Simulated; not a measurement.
# C2H3BO2: single points with varied inputs, part 2 of 2

Gaussian basis; the settings change from run to run. Earlier steps stand in the parts before.

### Step 7. B97M-V/def2-mTZVPP

This run has coordinates scaled by 0.92, high accuracy.

Input file in.yaml:

```yaml
crystal:
  periodic: [false, false, false]
  atoms:
    - {symbol: B, position_ang: [-0.429058, 1.091748, 0.068106]}
    - {symbol: O, position_ang: [0.794338, 0.792219, 0.185357]}
    - {symbol: C, position_ang: [0.843902, -0.461174, 0.043918]}
    - {symbol: C, position_ang: [-0.283366, -0.899370, -0.148226]}
    - {symbol: O, position_ang: [-1.115482, 0.049826, -0.140188]}
    - {symbol: H, position_ang: [-0.832912, 2.100699, 0.136596]}
    - {symbol: H, position_ang: [1.726574, -0.907298, 0.101432]}
    - {symbol: H, position_ang: [-0.619264, -1.819182, -0.298424]}
basis:
  gaussian: {orbitals: def2-mTZVPP}
hamiltonian: {xc: {name: B97M-V}}
accuracy: high
output: {forces: true}
```

Command:

```
$ dft run in.yaml --threads 2 --pin off --events-out ev --progress --plain --max-ram 4352MiB
```

The program printed, shortened:

```text
Functional definition: B97M-V
  name "B97M-V"
  cite "Mardirossian & Head-Gordon, J. Chem. Phys. 142, 074111 (2015) doi:10.1063/1.4907719"
  cite "Becke, J. Chem. Phys. 107, 8554 (1997) doi:10.1063/1.475007"
  cite "Vydrov & Van Voorhis, J. Chem. Phys. 133, 244103 (2010) doi:10.1063/1.3521275"
  # Of w^i u^j: cxij and so on, Table III.
[...]
  gx(w, u) = cx00 + cx01*u + cx02*u^2 + (cx10 + cx11*u)*w
  gss(w, u) = css00 + css02*u^2 + css10*w + (css32*w^3 + css42*w^4)*u^2
  gos(w, u) = cos00 + cos01*u + cos03*u^3 + cos10*w + cos32*w^3*u^2
[...]
      + integral(e_c_pw_mod_opposite_spin*gos(b97_w_opposite, b97_u_opposite)) + vv10(b, c)
2504 factors; integrals over basis functions are off by at most 3.6e-9 eV
[...]
mean field -6893.94254453 eV, -253.3477156295 hartree, gradient 2.1e-8 eV, S^2 0.000000; 0 other end points of the search recorded, 0 dependent functions left out
[...]
reference -6893.94255023 eV, -253.3477158389 hartree; 18, 18 occupied and 102, 102 virtual orbitals, 2504 factors
Total energy: -6893.94255023 eV, -253.3477158389 hartree
Atom 0 at    -0.429058     1.091748     0.068106 Å, force    -1.978912     4.943692     0.335513 eV/Å
Atom 1 at     0.794338     0.792219     0.185357 Å, force     5.886467     5.122403     1.337144 eV/Å
Atom 2 at     0.843902    -0.461174     0.043918 Å, force     5.870857    -1.775418     0.522878 eV/Å
Atom 3 at    -0.283366    -0.899370    -0.148226 Å, force    -3.059776    -5.246950    -0.999460 eV/Å
Atom 4 at    -1.115482     0.049826    -0.140188 Å, force    -7.849966    -0.217113    -1.004254 eV/Å
Atom 5 at    -0.832912     2.100699     0.136596 Å, force    -1.081218     2.700926     0.183299 eV/Å
Atom 6 at     1.726574    -0.907298     0.101432 Å, force     3.426432    -1.861832     0.207928 eV/Å
Atom 7 at    -0.619264    -1.819182    -0.298424 Å, force    -1.213885    -3.665708    -0.583047 eV/Å
Dipole moment:     0.113970    -0.284721    -0.019321 e Å
```

Run time: 42 s. Hardware: 2 threads of Arm Neoverse V1, shared host; peak memory 0.58 GiB.

Largest force 7.917 eV/Å, dipole 1.48 D.

### Step 8. PBEsol/x2c-TZVPPall

Options: D4 dispersion.

Input file in.yaml:

```yaml
crystal:
  periodic: [false, false, false]
  atoms:
    - {symbol: B, position_ang: [-0.466368, 1.186683, 0.074028]}
    - {symbol: O, position_ang: [0.863411, 0.861108, 0.201475]}
    - {symbol: C, position_ang: [0.917285, -0.501276, 0.047737]}
    - {symbol: C, position_ang: [-0.308007, -0.977577, -0.161115]}
    - {symbol: O, position_ang: [-1.212480, 0.054158, -0.152378]}
    - {symbol: H, position_ang: [-0.905339, 2.283369, 0.148474]}
    - {symbol: H, position_ang: [1.876710, -0.986193, 0.110252]}
    - {symbol: H, position_ang: [-0.673113, -1.977372, -0.324374]}
basis:
  gaussian: {orbitals: x2c-TZVPPall}
hamiltonian: {xc: {name: PBEsol}, dispersion: d4}
```

Launched as before.

The program printed:

```text
Functional definition: PBEsol
  name "PBEsol"
  cite "Perdew et al., Phys. Rev. Lett. 100, 136406 (2008) doi:10.1103/PhysRevLett.100.136406"
  cite "Perdew, Burke & Ernzerhof, Phys. Rev. Lett. 77, 3865 (1996) doi:10.1103/PhysRevLett.77.3865"
  parent pbesol
  exchange = pbesol_x
  correlation = pbesol_c
1009 factors; their error is unknown
mean field evaluation 1: about -6860.0182 eV, gradient 6.1e1 eV
mean field evaluation 2: about -6846.9470 eV, gradient 1.0e2 eV
mean field evaluation 4: about -6867.3313 eV, gradient 7.3e0 eV
mean field evaluation 8: about -6867.4418 eV, gradient 1.9e-1 eV
mean field evaluation 16: about -6867.4236 eV, gradient 1.3e-4 eV
mean field -6867.42364515 eV, -252.3731640523 hartree, gradient 6.0e-5 eV, S^2 0.000000; 0 other end points of the search recorded, 0 dependent functions left out
reference -6867.42368351 eV, -252.3731654619 hartree; 18, 18 occupied and 179, 179 virtual orbitals, 1009 factors
Total energy: -6867.46755141 eV, -252.3747775777 hartree
Relativity: scalar
```

It took 2.3 s on 2 threads of Arm Neoverse V1, shared host.

### Step 9. CAM-B3LYP/def2-TZVPP

in.yaml: that of step 8 with these lines changed.

```diff
@@ -12,3 +12,4 @@
 basis:
-  gaussian: {orbitals: x2c-TZVPPall}
-hamiltonian: {xc: {name: PBEsol}, dispersion: d4}
+  gaussian: {orbitals: def2-TZVPP}
+hamiltonian: {xc: {name: CAM-B3LYP}}
+output: {forces: true}
```

Same command.

The program printed, shortened:

```text
Functional definition: CAM-B3LYP
  name "CAM-B3LYP"
  cite "Yanai, Tew & Handy, Chem. Phys. Lett. 393, 51 (2004) doi:10.1016/j.cplett.2004.06.011"
  cite "Iikura, Tsuneda, Yanai & Hirao, J. Chem. Phys. 115, 3540 (2001) doi:10.1063/1.1383587"
  cite "Becke, Phys. Rev. A 38, 3098 (1988) doi:10.1103/PhysRevA.38.3098"
  cite "Lee, Yang & Parr, Phys. Rev. B 37, 785 (1988) doi:10.1103/PhysRevB.37.785"
  cite "Vosko, Wilk & Nusair, Can. J. Phys. 58, 1200 (1980) doi:10.1139/p80-159"
[...]
  # Exact exchange under (alpha + beta erf(omega r))/r, Becke's under what is left of 1/r.
[...]
1008 factors; their error is unknown
252 factors; integrals over basis functions are off by at most 1.6e-5 eV
[...]
mean field -6894.64131575 eV, -253.3733949982 hartree, gradient 3.1e-5 eV, S^2 0.000000; 0 other end points of the search recorded, 0 dependent functions left out
[...]
reference -6894.64142946 eV, -253.3733991767 hartree; 18, 18 occupied and 179, 179 virtual orbitals, 1008 factors
Total energy: -6894.64142946 eV, -253.3733991767 hartree
Atom 0 at    -0.466368     1.186683     0.074028 Å, force    -0.066230     0.165668     0.011283 eV/Å
Atom 1 at     0.863411     0.861108     0.201475 Å, force    -0.158744     0.092887    -0.008889 eV/Å
Atom 2 at     0.917285    -0.501276     0.047737 Å, force    -0.110102    -0.288642    -0.047638 eV/Å
Atom 3 at    -0.308007    -0.977577    -0.161115 Å, force     0.280484    -0.136812     0.018800 eV/Å
Atom 4 at    -1.212480     0.054158    -0.152378 Å, force     0.051573     0.174793     0.027060 eV/Å
Atom 5 at    -0.905339     2.283369     0.148474 Å, force     0.050050    -0.125276    -0.008544 eV/Å
Atom 6 at     1.876710    -0.986193     0.110252 Å, force    -0.088980     0.033258    -0.007193 eV/Å
Atom 7 at    -0.673113    -1.977372    -0.324374 Å, force     0.041950     0.084124     0.015121 eV/Å
Dipole moment:     0.120497    -0.301027    -0.020427 e Å
```

It took 4.1 s on 2 threads of Arm Neoverse V1, shared host.

Largest force 0.313 eV/Å, dipole 1.56 D.

### Step 10. r2SCAN0/cc-pVTZ

Set apart from the defaults: D3(BJ) dispersion, high accuracy.

in.yaml: that of step 9 with these lines changed.

```diff
@@ -12,4 +12,5 @@
 basis:
-  gaussian: {orbitals: def2-TZVPP}
-hamiltonian: {xc: {name: CAM-B3LYP}}
+  gaussian: {orbitals: cc-pVTZ}
+hamiltonian: {xc: {name: r2SCAN0}, dispersion: d3bj}
+accuracy: high
 output: {forces: true}
```

Launched as before.

The program printed, shortened:

```text
Warning: the engine holds no damping parameters fitted to this dispersion correction and functional, so the run takes those fitted to r2scan0 beside the three-body term, which d3bj leaves out (hamiltonian.dispersion, under Limitations)
Functional definition: r2SCAN0
  name "r2SCAN0"
  cite "Bursch, Neugebauer, Ehlert & Grimme, J. Chem. Phys. 156, 134105 (2022) doi:10.1063/5.0086040"
  cite "Furness, Kaplan, Ning, Perdew & Sun, J. Phys. Chem. Lett. 11, 8208 (2020) doi:10.1021/acs.jpclett.0c02405"
  cite "Furness, Kaplan, Ning, Perdew & Sun, J. Phys. Chem. Lett. 11, 9248 (2020) doi:10.1021/acs.jpclett.0c03077"
  parent r2scan
[...]
3425 factors; integrals over basis functions are off by at most 3.0e-9 eV
[...]
mean field -6892.60250085 eV, -253.2984699326 hartree, gradient 4.1e-8 eV, S^2 0.000000; 0 other end points of the search recorded, 0 dependent functions left out
[...]
reference -6892.60250151 eV, -253.2984699567 hartree; 18, 18 occupied and 174, 174 virtual orbitals, 3425 factors
Total energy: -6892.64304298 eV, -253.2999598281 hartree
Atom 0 at    -0.466368     1.186683     0.074028 Å, force     0.022496    -0.055982    -0.003760 eV/Å
Atom 1 at     0.863411     0.861108     0.201475 Å, force    -0.190537    -0.039536    -0.028449 eV/Å
Atom 2 at     0.917285    -0.501276     0.047737 Å, force    -0.111696    -0.126526    -0.028744 eV/Å
Atom 3 at    -0.308007    -0.977577    -0.161115 Å, force     0.169339    -0.017282     0.019021 eV/Å
Atom 4 at    -1.212480     0.054158    -0.152378 Å, force     0.166544     0.099423     0.032519 eV/Å
Atom 5 at    -0.905339     2.283369     0.148474 Å, force     0.058924    -0.147450    -0.010049 eV/Å
Atom 6 at     1.876710    -0.986193     0.110252 Å, force    -0.179673     0.096213    -0.011086 eV/Å
Atom 7 at    -0.673113    -1.977372    -0.324374 Å, force     0.064603     0.191140     0.030547 eV/Å
Dipole moment:     0.117537    -0.293634    -0.019925 e Å
```

Run time: 25 s. Hardware: 2 threads of Arm Neoverse V1, shared host; peak memory 1.1 GiB.

Largest force 0.204 eV/Å, dipole 1.52 D.

### Step 11. All runs side by side

```tsv
level	charge	multiplicity	geometry	functions	energy (eV)	time
r2SCAN0/ANO-RCC-VTZP	1	2	relaxed	192	-6887.497	1.7 min
wPBEh/aug-pcseg-2	0	3	relaxed	299	-6885.828	33 s
B2GP-PLYP/def2-SVPD	0	1	relaxed	130	-6881.860	9 s
B97M-V/6-31G*	0	1	relaxed	81	-6893.606	3.8 s
B97M-V/def2-SVPD	-1	2	scaled	130	-6884.875	65 s
B97M-V/def2-mTZVPP	0	1	scaled	120	-6893.943	42 s
PBEsol/x2c-TZVPPall	0	1	relaxed	197	-6867.468	2.3 s
CAM-B3LYP/def2-TZVPP	0	1	relaxed	197	-6894.641	4.1 s
r2SCAN0/cc-pVTZ	0	1	relaxed	192	-6892.643	25 s
```

### Step 12. Results

What follows sums up all 2 parts.

| quantity | value |
| --- | --- |
| runs | 9 |
| quickest | PBEsol/x2c-TZVPPall, 2.3 s |
| slowest | r2SCAN0/ANO-RCC-VTZP, 1.7 min |
| spread of total energies, same state and geometry | 27.2 eV |
| dipole, same state and geometry | 1.52 to 1.57 D |

r2SCAN0/ANO-RCC-VTZP took 46 times as long as PBEsol/x2c-TZVPPall. The jobs differ in tasks and options as well as level. The totals spread over 27 eV; they can't be compared across methods or bases. At the PBE0-D4/def2-TZVP geometry and in the same state, runs without warnings or point charges leave forces up to 0.61 eV/Å (B2GP-PLYP/def2-SVPD), against 7.9 eV/Å where the atoms were moved. At that geometry and state the dipole changes by 3 % between the lowest and highest value.
